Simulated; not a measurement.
**HCl on a Si(100) slab cut from the Fd-3m phase: a line through a two-coordinate scan**

Aim: follow the energy of HCl on a Si(100) slab cut from the Fd-3m phase (16 atoms of substrate and one adsorbate in a 2 × 2 cell) along one coordinate, distance Cl17-H18, with the other held at height of the HCl axis above the plane of Si13 = 1.44 Å.

Program: an electronic-structure code. Level of theory: DFT PBE, scalar-relativistic, plane waves, PAW. These are calculated values, not measurements.

24 further runs of the same task are left out: 1 that didn't finish, 23 set aside as unsound or not needed.

### 1 Starting point

The structure is monoclinic, space group Pm (No. 6). The conventional cell has a = 7.735 Å, b = 7.735 Å, c = 22.112 Å, α = 90.00°, β = 90.00°, γ = 90.00°. Si (site symmetry 1) is surrounded by 2 Si at 2.37 Å. Si (site symmetry m) has 4 Si at 2.37 to 2.39 Å as nearest neighbours. Si (site symmetry m) has 4 Si at 2.35 to 2.39 Å as nearest neighbours. Only part of the 14 independent sites is listed.

Coordinates:

```
CELL_PARAMETERS angstrom
7.73507 0.00000 0.00000
0.00000 7.73507 0.00000
0.00000 0.00000 22.11151
ATOMIC_POSITIONS crystal
Si 0.00000 0.25000 0.18090
Si 0.00000 0.75000 0.18090
Si 0.50000 0.25000 0.18090
Si 0.50000 0.75000 0.18090
Si 0.00000 0.00000 0.24274
Si 0.00000 0.50000 0.24274
Si 0.50000 0.00000 0.24274
Si 0.50000 0.50000 0.24274
Si 0.25000 0.00000 0.30620
Si 0.25000 0.50000 0.30620
Si 0.75000 0.00000 0.30620
Si 0.75000 0.50000 0.30620
Si 0.25000 0.25000 0.36685
Si 0.25000 0.75000 0.36685
Si 0.75000 0.25000 0.36685
Si 0.75000 0.75000 0.36685
Cl 0.42308 0.00000 0.43197
H 0.57692 0.00000 0.43197
```

This is the geometry of the first run shown, built on a cell relaxed beforehand with the same method.

### 2 What is varied

Atoms count from 1 in the order of the input.

HCl lies flat over one site of a rigid substrate while its bond length and height are varied.

First coordinate, distance Cl17-H18: 8 values from 1.190 to 3.190 Å. Second coordinate, height of the HCl axis above the plane of Si13: 8 values from 0.80 to 3.60 Å.

Nothing else is relaxed. Points are written as (first, second).

### 3 The run at (1.190 Å, 1.44 Å)

The cell repeats along c, and a dipole correction in the vacuum removes the field between the copies.

input.yaml reads:

```yaml
crystal:
  lattice:
    - [7.7350711403, 0.0, 0.0]
    - [0.0, 7.7350711403, 0.0]
    - [0.0, 0.0, 22.1115149602]
  atoms:
    - { symbol: Si, position: [0.0, 0.25, 0.1809012185] }
    - { symbol: Si, position: [0.0, 0.75, 0.1809012185] }
    - { symbol: Si, position: [0.5, 0.25, 0.1809012185] }
    - { symbol: Si, position: [0.5, 0.75, 0.1809012185] }
    - { symbol: Si, position: [0.0, 0.0, 0.2427414098] }
    - { symbol: Si, position: [0.0, 0.5, 0.2427414098] }
    - { symbol: Si, position: [0.5, 0.0, 0.2427414098] }
    - { symbol: Si, position: [0.5, 0.5, 0.2427414098] }
    - { symbol: Si, position: [0.25, 0.0, 0.306198533] }
    - { symbol: Si, position: [0.25, 0.5, 0.306198533] }
    - { symbol: Si, position: [0.75, 0.0, 0.306198533] }
    - { symbol: Si, position: [0.75, 0.5, 0.306198533] }
    - { symbol: Si, position: [0.25, 0.25, 0.3668457351] }
    - { symbol: Si, position: [0.25, 0.75, 0.3668457351] }
    - { symbol: Si, position: [0.75, 0.25, 0.3668457351] }
    - { symbol: Si, position: [0.75, 0.75, 0.3668457351] }
    - { symbol: Cl, position: [0.4230776305, 1.0, 0.4319701738] }
    - { symbol: H, position: [0.5769223695, 1.0, 0.4319701738] }
basis:
  ecutwfc: 420
kpoints:
  mp_grid: { grid: [4, 4, 1] }
hamiltonian:
  xc: pbe
  pseudopotentials: { kind: paw, paw: { folder: soft_1 } }
scf:
  occupations: { method: gaussian, width: 0.05 }
output:
  forces: true
  eigenvalues: true
efield:
  axis: 3
  dipole_correction: true
  ramp_width: 0.04
```

Started as:

```
$ dft run input.yaml --threads 1 --pin off --max-ram 3072MiB --backend cpu --events-out ev --progress --plain --runs-dir out
```

Standard output (excerpt; [...] marks lines left out):

```text
Warning: RAYON_NUM_THREADS=1 ignored (pool sized by the plan → 1); use --threads N
[...]
Pseudopotentials: kind: paw
Pseudopotential: Si, paw, valence charge 4, recommended cutoff 420 eV (normal), <dir>
Pseudopotential: Cl, paw, valence charge 7, recommended cutoff 420 eV (normal), <dir>
Pseudopotential: H, paw, valence charge 1, recommended cutoff 420 eV (normal), <dir>
Functional definition: PBE
[...]
Crystal: 18 atoms, lattice volume = 1322.961 Å³
Basis set: ecut = 420 eV, 25797 PW (Γ), exchange–correlation on 108×108×300 points (8 copies of the dense FFT grid, shifted against one another)
Bands: 54, of which v1, the nominal top of the filled ones, is band 36 counted from 1 (35 counted from 0)
Symmetry: 2 space group operations
[...]
Fermi energy:    -2.116323 eV
Dipole field:    D = 0.020557 V/Å  (p = 0.150292 e·Å, saw-weighted, corrected)
Work function:   Φ+ = 4.8139 eV   Φ− = 5.2684 eV
Levels:          The Fermi level and band energies are counted from a zero that moves with the ramp; work functions are not
[...]
--- Forces (eV/Å), atoms counted from 1 ---
  atom   1  Si     0.06038366     0.02871320     0.19029671
  atom   2  Si     0.06038366    -0.02871320     0.19029671
  atom   3  Si    -0.01968704     0.03780361     0.19462669
  atom   4  Si    -0.01968704    -0.03780361     0.19462669
  atom   5  Si     0.14425812     0.00000000    -0.10628497
  atom   6  Si    -0.06847158     0.00000000    -0.16315689
  atom   7  Si    -0.02944370     0.00000000    -0.25726950
  atom   8  Si     0.04913460     0.00000000    -0.22636633
[...]
--- Band table (eV; the first three rows and the last of 9) ---
[...]
```

Wall time 68 s (1 thread of Intel Xeon Platinum 8259CL at 2.50GHz (Skylake/Cascade Lake), shared host); peak memory 1.3 GiB.

This gives work function 4.81 eV (top face), 5.27 eV (bottom face); dipole along +c 0.150 e·Å per cell.

### 4 Grid point (1.290 Å, 1.44 Å)

Changes to input.yaml since step 3:

```diff
@@ -22,4 +22,4 @@
     - { symbol: Si, position: [0.75, 0.75, 0.3668457351] }
-    - { symbol: Cl, position: [0.4230776305, 1.0, 0.4319701738] }
-    - { symbol: H, position: [0.5769223695, 1.0, 0.4319701738] }
+    - { symbol: Cl, position: [0.4166135659, 1.0, 0.4319701738] }
+    - { symbol: H, position: [0.5833864341, 1.0, 0.4319701738] }
 basis:
@@ -36,2 +36,6 @@
   eigenvalues: true
+  write_density: true
+  write_potential: true
+  elf: true
+  volumetric_format: npy
 efield:
```

Started as:

```
$ dft run input.yaml --threads 1 --pin off --max-ram 3072MiB --backend cpu --events-out ev --progress --plain --runs-dir out
```

Standard output:

```text
[... 38 lines left out ...]
SCF 1 converged in 9 iterations: F = -11253.652267 eV  dr2 = 7.10e-8
WARN: The output density's exchange-correlation potential varies sharply where the density is thin. Do not read a vacuum level from v_tot or v_xc, or from such a field of the output density. On a cell that repeats whose density bears no net charge and no dipole along the vacuum's axis use v_es (v_loc + v_h of the components); under efield.dipole_correction with no amplitude use v_es + v_field, which holds any external_charges[].barrier, or the levels of the report's work_function block, which leave it out; under a non-zero efield.amplitude the vacuum is tilted and has no level; on a cell that repeats and bears such a dipole with no correction it is tilted too, and efield.dipole_correction with no amplitude gives each side of its ramp a level where efield: is served; in a cell that repeats whose density bears a net charge (total_charge, or a fill off its count) it is curved and has none; of a slab under crystal.periodic whose density bears no net charge use v_es, which has a level on each side, short of where the two are joined; of another it falls or rises all the way out and has none; of a slab beside external_charges read slab_vacuum_level instead, which it has where they leave it neutral. The grid or the basis barely resolves most such structure, and the values can differ between equally converged runs; as a rule a tighter scf.convergence.dr2_threshold does not remove it. Where the density itself ripples (under the LDA too) a higher basis.ecutwfc lessens it. The files hold the spikes' plane waves up to the density's cutoff. Files: v_tot_of_output_density and the like, and their columns of v_z.tsv (output.write_potential); v_xc_of_output_density and the like, and their columns of v_comp_z.tsv (output.write_potential_components). Measured: with its Gaussian average of σ = 0.25 Å subtracted twice, the exchange-correlation potential is over 0.1 eV at 6 of the grid points where the equally averaged density (valence and model cores) is under 1e-3 e/Å³, and 0.131 eV at the most among them, at an averaged density of 9.9e-4 e/Å³. The input density's (outcome.potential() and, of a run that writes arrays, v_tot and v_xc) is over 0.1 eV, so measured, at 37 points of its own thin density, 0.131 eV at the most. See output.write_potential in the manual, Limitations
SCF converged after 9 iterations
Free energy (F): -11253.652267 eV
Harris-Foulkes:  -11253.652267 eV  (|F-HF|=9.45e-8)
Internal energy: -11253.638401 eV  (E = F + TS)
E sigma→0 (E₀):  -11253.645334 eV
Entropy (-TS):   -0.013866 eV (-0.770 meV/atom)
Fermi energy:    -2.118727 eV
Dipole field:    D = 0.020133 V/Å  (p = 0.147195 e·Å, saw-weighted, corrected)
Work function:   Φ+ = 4.8232 eV   Φ− = 5.2683 eV
Levels:          The Fermi level and band energies are counted from a zero that moves with the ramp; work functions are not
--- Per-component energies (eV) ---
  E_band       = -497.640855
  E_kinetic    = 778.823464
  E_local      = -15330.167808  (includes V_loc(G=0)·N_el)
  E_nonlocal   = 396.485624
  E_hartree    = 7271.346885
  E_xc         = -999.854253
  E_vxc        = -863.900639  (∫ρ·V_xc dr)
  E_paw        = -8837.479857  (= ΣΔE_a)
  E_vpaw       = -22.050121  (= ΣTr[D̂ρ^β])
  E_aug_tail   = -0.000106  (compensation charges beyond the density's cutoff)
  E_efield     = 0.001482  (sawtooth field / dipole correction)
  E_vefield    = 0.475120  (∫n·V_field dr)
  E_ewald      = 5467.206169
  E_smearing   = -0.013866  (= −TS)
  E_closure    = -0.000000  (closes the sum)
  Σ components = -11253.652267   (vs F -11253.652267, Δ=0.00e0)
--- Forces (eV/Å), atoms counted from 1 ---
  atom   1  Si     0.06926438     0.02793757     0.19252469
  atom   2  Si     0.06926438    -0.02793757     0.19252469
  atom   3  Si    -0.02450253     0.04267105     0.19907649
  atom   4  Si    -0.02450253    -0.04267105     0.19907649
  atom   5  Si     0.15144307     0.00000000    -0.11186850
  atom   6  Si    -0.07267775     0.00000000    -0.15362690
  atom   7  Si    -0.02975752     0.00000000    -0.25449566
  atom   8  Si     0.05606467     0.00000000    -0.22388860
  atom   9  Si    -0.31589747     0.00000000    -0.44310934
  atom  10  Si     0.44322281     0.00000000    -0.16298237
  atom  11  Si     0.12097945     0.00000000    -0.15007045
  atom  12  Si    -0.08336222     0.00000000     0.02924853
  atom  13  Si    -0.76037888     0.25701127    -0.31854771
  atom  14  Si    -0.76037888    -0.25701127    -0.31854771
  atom  15  Si     0.21740423     0.09262505    -0.00108019
  atom  16  Si     0.21740423    -0.09262505    -0.00108019
  atom  17  Cl    -0.24094776     0.00000000     1.30922134
  atom  18  H      0.96731359     0.00000000     0.01756074
  max |Σ_I F_I| component: 6.46e-5 eV/Å
--- Band table (eV; the first three rows and the last of 9) ---
  k-point 0: bands = ["-19.8490", "-12.9602", "-11.6738", "-11.5483", "-11.2575", "-10.8633", "-10.3696", "-9.8711", "-9.5166", "-9.4772", "-9.1532", "-8.8733", "-8.6862", "-8.1660", "-7.6566", "-7.2888", "-7.1202", "-7.0230", "-6.4561", "-5.0277", "-4.9224", "-4.2841", "-4.1010", "-3.8926", "-3.8864", "-3.8237", "-3.4939", "-3.4601", "-3.3796", "-3.2962", "-3.1616", "-3.0888", "-2.9705", "-2.7091", "-2.1305", "-2.1274", "-1.8209", "-1.7985", "-1.3694", "-1.3445", "-0.8982", "-0.3891", "-0.2788", "-0.0644", "0.1650", "0.4948", "0.5072", "0.5380", "0.5928", "0.7100", "0.8174", "1.0021", "1.2634", "2.0825"]
  k-point 1: bands = ["-19.8489", "-12.8335", "-11.9287", "-11.5523", "-11.1226", "-10.7417", "-10.5489", "-10.0847", "-9.8737", "-9.6962", "-9.2538", "-8.2971", "-8.0183", "-7.8484", "-7.4233", "-7.2445", "-7.1236", "-6.9482", "-6.3776", "-5.1894", "-5.1253", "-4.8306", "-4.6249", "-4.3100", "-4.1845", "-4.0265", "-3.7933", "-3.2526", "-3.1645", "-3.0646", "-3.0579", "-3.0094", "-2.9243", "-2.8156", "-2.3980", "-2.3615", "-2.0861", "-1.6935", "-1.5406", "-1.5078", "-0.7690", "-0.1807", "0.0238", "0.2520", "0.3857", "0.4298", "0.8225", "1.0387", "1.0507", "1.2530", "1.5844", "1.6351", "1.7040", "1.7648"]
  k-point 2: bands = ["-19.8489", "-12.4678", "-12.4648", "-11.3757", "-10.8735", "-10.7269", "-10.7142", "-10.3406", "-10.2995", "-9.9463", "-8.5568", "-8.2789", "-7.6446", "-7.4429", "-7.3255", "-7.2885", "-6.8837", "-6.8495", "-5.6953", "-5.5396", "-5.1842", "-5.1744", "-5.0804", "-5.0352", "-4.9842", "-4.7124", "-3.5650", "-3.5394", "-2.9135", "-2.8491", "-2.8078", "-2.7264", "-2.7095", "-2.4996", "-2.2889", "-2.2321", "-2.1756", "-2.1260", "-2.1008", "-1.8797", "-0.4446", "-0.3964", "0.1081", "0.1596", "0.5275", "0.6322", "0.8563", "1.2518", "1.8187", "1.8511", "1.8670", "1.9132", "2.0613", "2.0822"]
  k-point 8: bands = ["-19.8488", "-12.0942", "-12.0161", "-11.9719", "-11.9493", "-10.8753", "-10.2575", "-10.1907", "-10.1474", "-9.7111", "-8.3805", "-7.9466", "-7.9374", "-7.8805", "-7.0828", "-6.9816", "-6.2543", "-6.2515", "-6.1748", "-5.9044", "-5.0798", "-5.0480", "-5.0392", "-4.9997", "-4.9652", "-4.9571", "-4.9236", "-4.5201", "-2.7503", "-2.7235", "-2.6166", "-2.5747", "-2.5496", "-2.4799", "-2.3247", "-2.2752", "-1.6356", "-1.6152", "-1.5893", "-1.4268", "-1.2550", "-1.1996", "-1.1207", "-1.1076", "0.8713", "1.7132", "1.8267", "1.9871", "2.1851", "2.2206", "2.2530", "2.3131", "2.4215", "2.4263"]
```

Wall time 77 s (1 thread of Intel Xeon Platinum 8259CL at 2.50GHz (Skylake/Cascade Lake), shared host); peak memory 1.3 GiB.

Read from this run: work function 4.82 eV (top face), 5.27 eV (bottom face); dipole along +c 0.147 e·Å per cell.

Plane-averaged electrostatic potential energy of an electron across the slab, counted from the Fermi level:

(z (Å), V (eV)): (0.00, 5.27), (0.29, 5.27), (0.59, 5.26), (0.88, 5.26), (1.18, 5.25), (1.47, 5.23), (1.77, 5.18), (2.06, 5.08), (2.36, 4.87), (2.95, 3.44), (3.24, 1.43), (3.54, -1.63), (3.83, -3.01), (4.13, -3.50), (4.42, -3.62), (4.72, -3.23), (5.01, -3.62), (5.31, -3.44), (5.60, -3.53), (5.90, -3.11), (6.19, -3.00), (6.49, -3.60), (6.78, -3.52), (7.08, -3.82), (7.37, -3.62), (7.96, -3.79), (8.25, -3.36), (8.55, -2.30), (8.84, 0.14), (9.14, 1.40), (9.43, 1.72), (9.73, 2.24), (10.02, 3.16), (10.32, 4.08), (10.61, 4.56), (10.91, 4.72), (11.20, 4.78), (11.50, 4.81), (11.79, 4.82), (12.09, 4.82), (12.38, 4.82), (12.97, 4.82), (13.27, 4.82), (13.56, 4.82), (13.86, 4.82), (14.15, 4.82), (14.45, 4.82), (14.74, 4.82), (15.04, 4.82), (15.33, 4.82)

Density in a lattice plane of the grid's cell (edges 7.74 and 22.11 Å, at 0.000 of the third edge), which holds Si and Cl and H.

Ten even steps from ' ' (0.00 e/Å³) to '@' (1.75 e/Å³):
```
                
                
                
                
                
                
                
                
                
                
      @@##..    
      **--      
    ..      ..  
..::  ::..::  ::
  ::..::  ::..::
..      ..      
                
                
                
                
```
Columns run along the first of these edges and rows up along the second, over one cell in 8 and 20 even steps from the bottom left corner. Atoms in the plane (fractional): Si at (0.00, 0.24), Si at (0.50, 0.24), Si at (0.25, 0.31), Si at (0.75, 0.31), Cl at (0.42, 0.43), H at (0.58, 0.43).

ELF in the same plane.

Values, 12 rows by 6 columns:
```
0.00 0.00 0.00 0.00 0.00 0.00
0.00 0.00 0.00 0.00 0.00 0.00
0.00 0.00 0.00 0.00 0.00 0.00
0.00 0.00 0.00 0.00 0.00 0.00
0.00 0.00 0.00 0.00 0.00 0.00
0.00 0.01 0.60 0.39 0.02 0.00
0.01 0.02 0.82 0.80 0.26 0.04
0.09 0.51 0.49 0.08 0.52 0.50
0.48 0.80 0.78 0.47 0.78 0.78
0.21 0.05 0.04 0.20 0.05 0.04
0.00 0.00 0.00 0.00 0.00 0.00
0.00 0.00 0.00 0.00 0.00 0.00
```
Columns run along the first of these edges and rows up along the second, over one cell in 6 and 12 even steps from the bottom left corner. Atoms in the plane (fractional): Si at (0.00, 0.24), Si at (0.50, 0.24), Si at (0.25, 0.31), Si at (0.75, 0.31), Cl at (0.42, 0.43), H at (0.58, 0.43).

Both are smooth fields of the valence electrons: close to the nuclei they are not physical.

Maxima of ELF outside the ion cores: 1.00 at H; 0.97 beside Si, off the lines to its neighbours, 1.1 Å from Si; 0.94 on the Si–Si line, 1.2 Å from Si.

### 5 Point (1.459 Å, 1.44 Å)

Changes to input.yaml since step 4:

```diff
@@ -22,4 +22,4 @@
     - { symbol: Si, position: [0.75, 0.75, 0.3668457351] }
-    - { symbol: Cl, position: [0.4166135659, 1.0, 0.4319701738] }
-    - { symbol: H, position: [0.5833864341, 1.0, 0.4319701738] }
+    - { symbol: Cl, position: [0.4056892966, 1.0, 0.4319701738] }
+    - { symbol: H, position: [0.5943107034, 1.0, 0.4319701738] }
 basis:
@@ -36,6 +36,2 @@
   eigenvalues: true
-  write_density: true
-  write_potential: true
-  elf: true
-  volumetric_format: npy
 efield:
```

Started as:

```
$ dft run input.yaml --threads 1 --pin off --max-ram 3072MiB --backend cpu --events-out ev --progress --plain --runs-dir out
```

Standard output (excerpt; [...] marks lines left out):

```text
[...]
SCF converged after 9 iterations
Free energy (F): -11253.499130 eV
[...]
E sigma→0 (E₀):  -11253.492789 eV
Entropy (-TS):   -0.012681 eV (-0.704 meV/atom)
Fermi energy:    -2.140824 eV
Dipole field:    D = 0.017567 V/Å  (p = 0.128433 e·Å, saw-weighted, corrected)
Work function:   Φ+ = 4.8810 eV   Φ− = 5.2694 eV
[...]
  atom   2  Si     0.07714092    -0.02406443     0.19867539
  atom   3  Si    -0.03184658     0.05211757     0.20750337
  atom   4  Si    -0.03184658    -0.05211757     0.20750337
  atom   5  Si     0.16865090     0.00000000    -0.12895268
  atom   6  Si    -0.07366187     0.00000000    -0.13285512
  atom   7  Si    -0.03279516     0.00000000    -0.24612594
  atom   8  Si     0.06629518     0.00000000    -0.21434362
[...]
--- Band table (eV; the first three rows and the last of 9) ---
[...]
```

Wall time 55 s (1 thread of Intel Xeon Platinum 8259CL at 2.50GHz (Skylake/Cascade Lake), shared host); peak memory 1.3 GiB.

This gives work function 4.88 eV (top face), 5.27 eV (bottom face); dipole along +c 0.128 e·Å per cell.

### 6 Point (1.721 Å, 1.44 Å)

Changes to input.yaml since step 5:

```diff
@@ -22,4 +22,4 @@
     - { symbol: Si, position: [0.75, 0.75, 0.3668457351] }
-    - { symbol: Cl, position: [0.4056892966, 1.0, 0.4319701738] }
-    - { symbol: H, position: [0.5943107034, 1.0, 0.4319701738] }
+    - { symbol: Cl, position: [0.3887534472, 1.0, 0.4319701738] }
+    - { symbol: H, position: [0.6112465528, 1.0, 0.4319701738] }
 basis:
```

Started as:

```
$ dft run input.yaml --threads 1 --pin off --max-ram 3072MiB --backend cpu --events-out ev --progress --plain --runs-dir out
```

Standard output (excerpt; [...] marks lines left out):

```text
[...]
SCF converged after 10 iterations
Free energy (F): -11252.996629 eV
[...]
E sigma→0 (E₀):  -11252.991540 eV
Entropy (-TS):   -0.010179 eV (-0.565 meV/atom)
Fermi energy:    -2.219314 eV
Dipole field:    D = 0.009606 V/Å  (p = 0.070228 e·Å, saw-weighted, corrected)
Work function:   Φ+ = 5.0672 eV   Φ− = 5.2796 eV
[...]
  atom   2  Si     0.06403747    -0.01610617     0.21100094
  atom   3  Si    -0.04253492     0.07119440     0.21386118
  atom   4  Si    -0.04253492    -0.07119440     0.21386118
  atom   5  Si     0.19996208     0.00000000    -0.16454406
  atom   6  Si    -0.05434926     0.00000000    -0.08779127
  atom   7  Si    -0.04667027     0.00000000    -0.21180823
  atom   8  Si     0.07773773     0.00000000    -0.18731648
[...]
--- Band table (eV; the first three rows and the last of 9) ---
[...]
```

Wall time 53 s (1 thread of Intel Xeon Platinum 8259CL at 2.50GHz (Skylake/Cascade Lake), shared host); peak memory 1.3 GiB.

Read from this run: work function 5.07 eV (top face), 5.28 eV (bottom face); dipole along +c 0.070 e·Å per cell.

### 7 The run at (2.035 Å, 1.44 Å)

Changes to input.yaml since step 6:

```diff
@@ -22,4 +22,4 @@
     - { symbol: Si, position: [0.75, 0.75, 0.3668457351] }
-    - { symbol: Cl, position: [0.3887534472, 1.0, 0.4319701738] }
-    - { symbol: H, position: [0.6112465528, 1.0, 0.4319701738] }
+    - { symbol: Cl, position: [0.3684562842, 1.0, 0.4319701738] }
+    - { symbol: H, position: [0.6315437158, 1.0, 0.4319701738] }
 basis:
```

Started as:

```
$ dft run input.yaml --threads 1 --pin off --max-ram 3072MiB --backend cpu --events-out ev --progress --plain --runs-dir out
```

Standard output (excerpt; [...] marks lines left out):

```text
[...]
SCF converged after 10 iterations
Free energy (F): -11252.713201 eV
[...]
E sigma→0 (E₀):  -11252.706659 eV
Entropy (-TS):   -0.013084 eV (-0.727 meV/atom)
Fermi energy:    -2.298682 eV
Dipole field:    D = 0.000264 V/Å  (p = 0.001929 e·Å, saw-weighted, corrected)
Work function:   Φ+ = 5.2709 eV   Φ− = 5.2767 eV
[...]
  atom   2  Si     0.06891714    -0.02705904     0.22732299
  atom   3  Si    -0.07356340     0.10273526     0.20194580
  atom   4  Si    -0.07356340    -0.10273526     0.20194580
  atom   5  Si     0.15215872     0.00000000    -0.20345982
  atom   6  Si    -0.03888515     0.00000000    -0.04448987
  atom   7  Si    -0.05124113     0.00000000    -0.14539700
  atom   8  Si     0.09980045     0.00000000    -0.16467773
[...]
--- Band table (eV; the first three rows and the last of 9) ---
[...]
```

It took 59 s on 1 thread of Intel Xeon Platinum 8259CL at 2.50GHz (Skylake/Cascade Lake), shared host; peak memory 1.3 GiB.

This gives work function 5.27 eV.

(Part 1 of 4 ends here.)
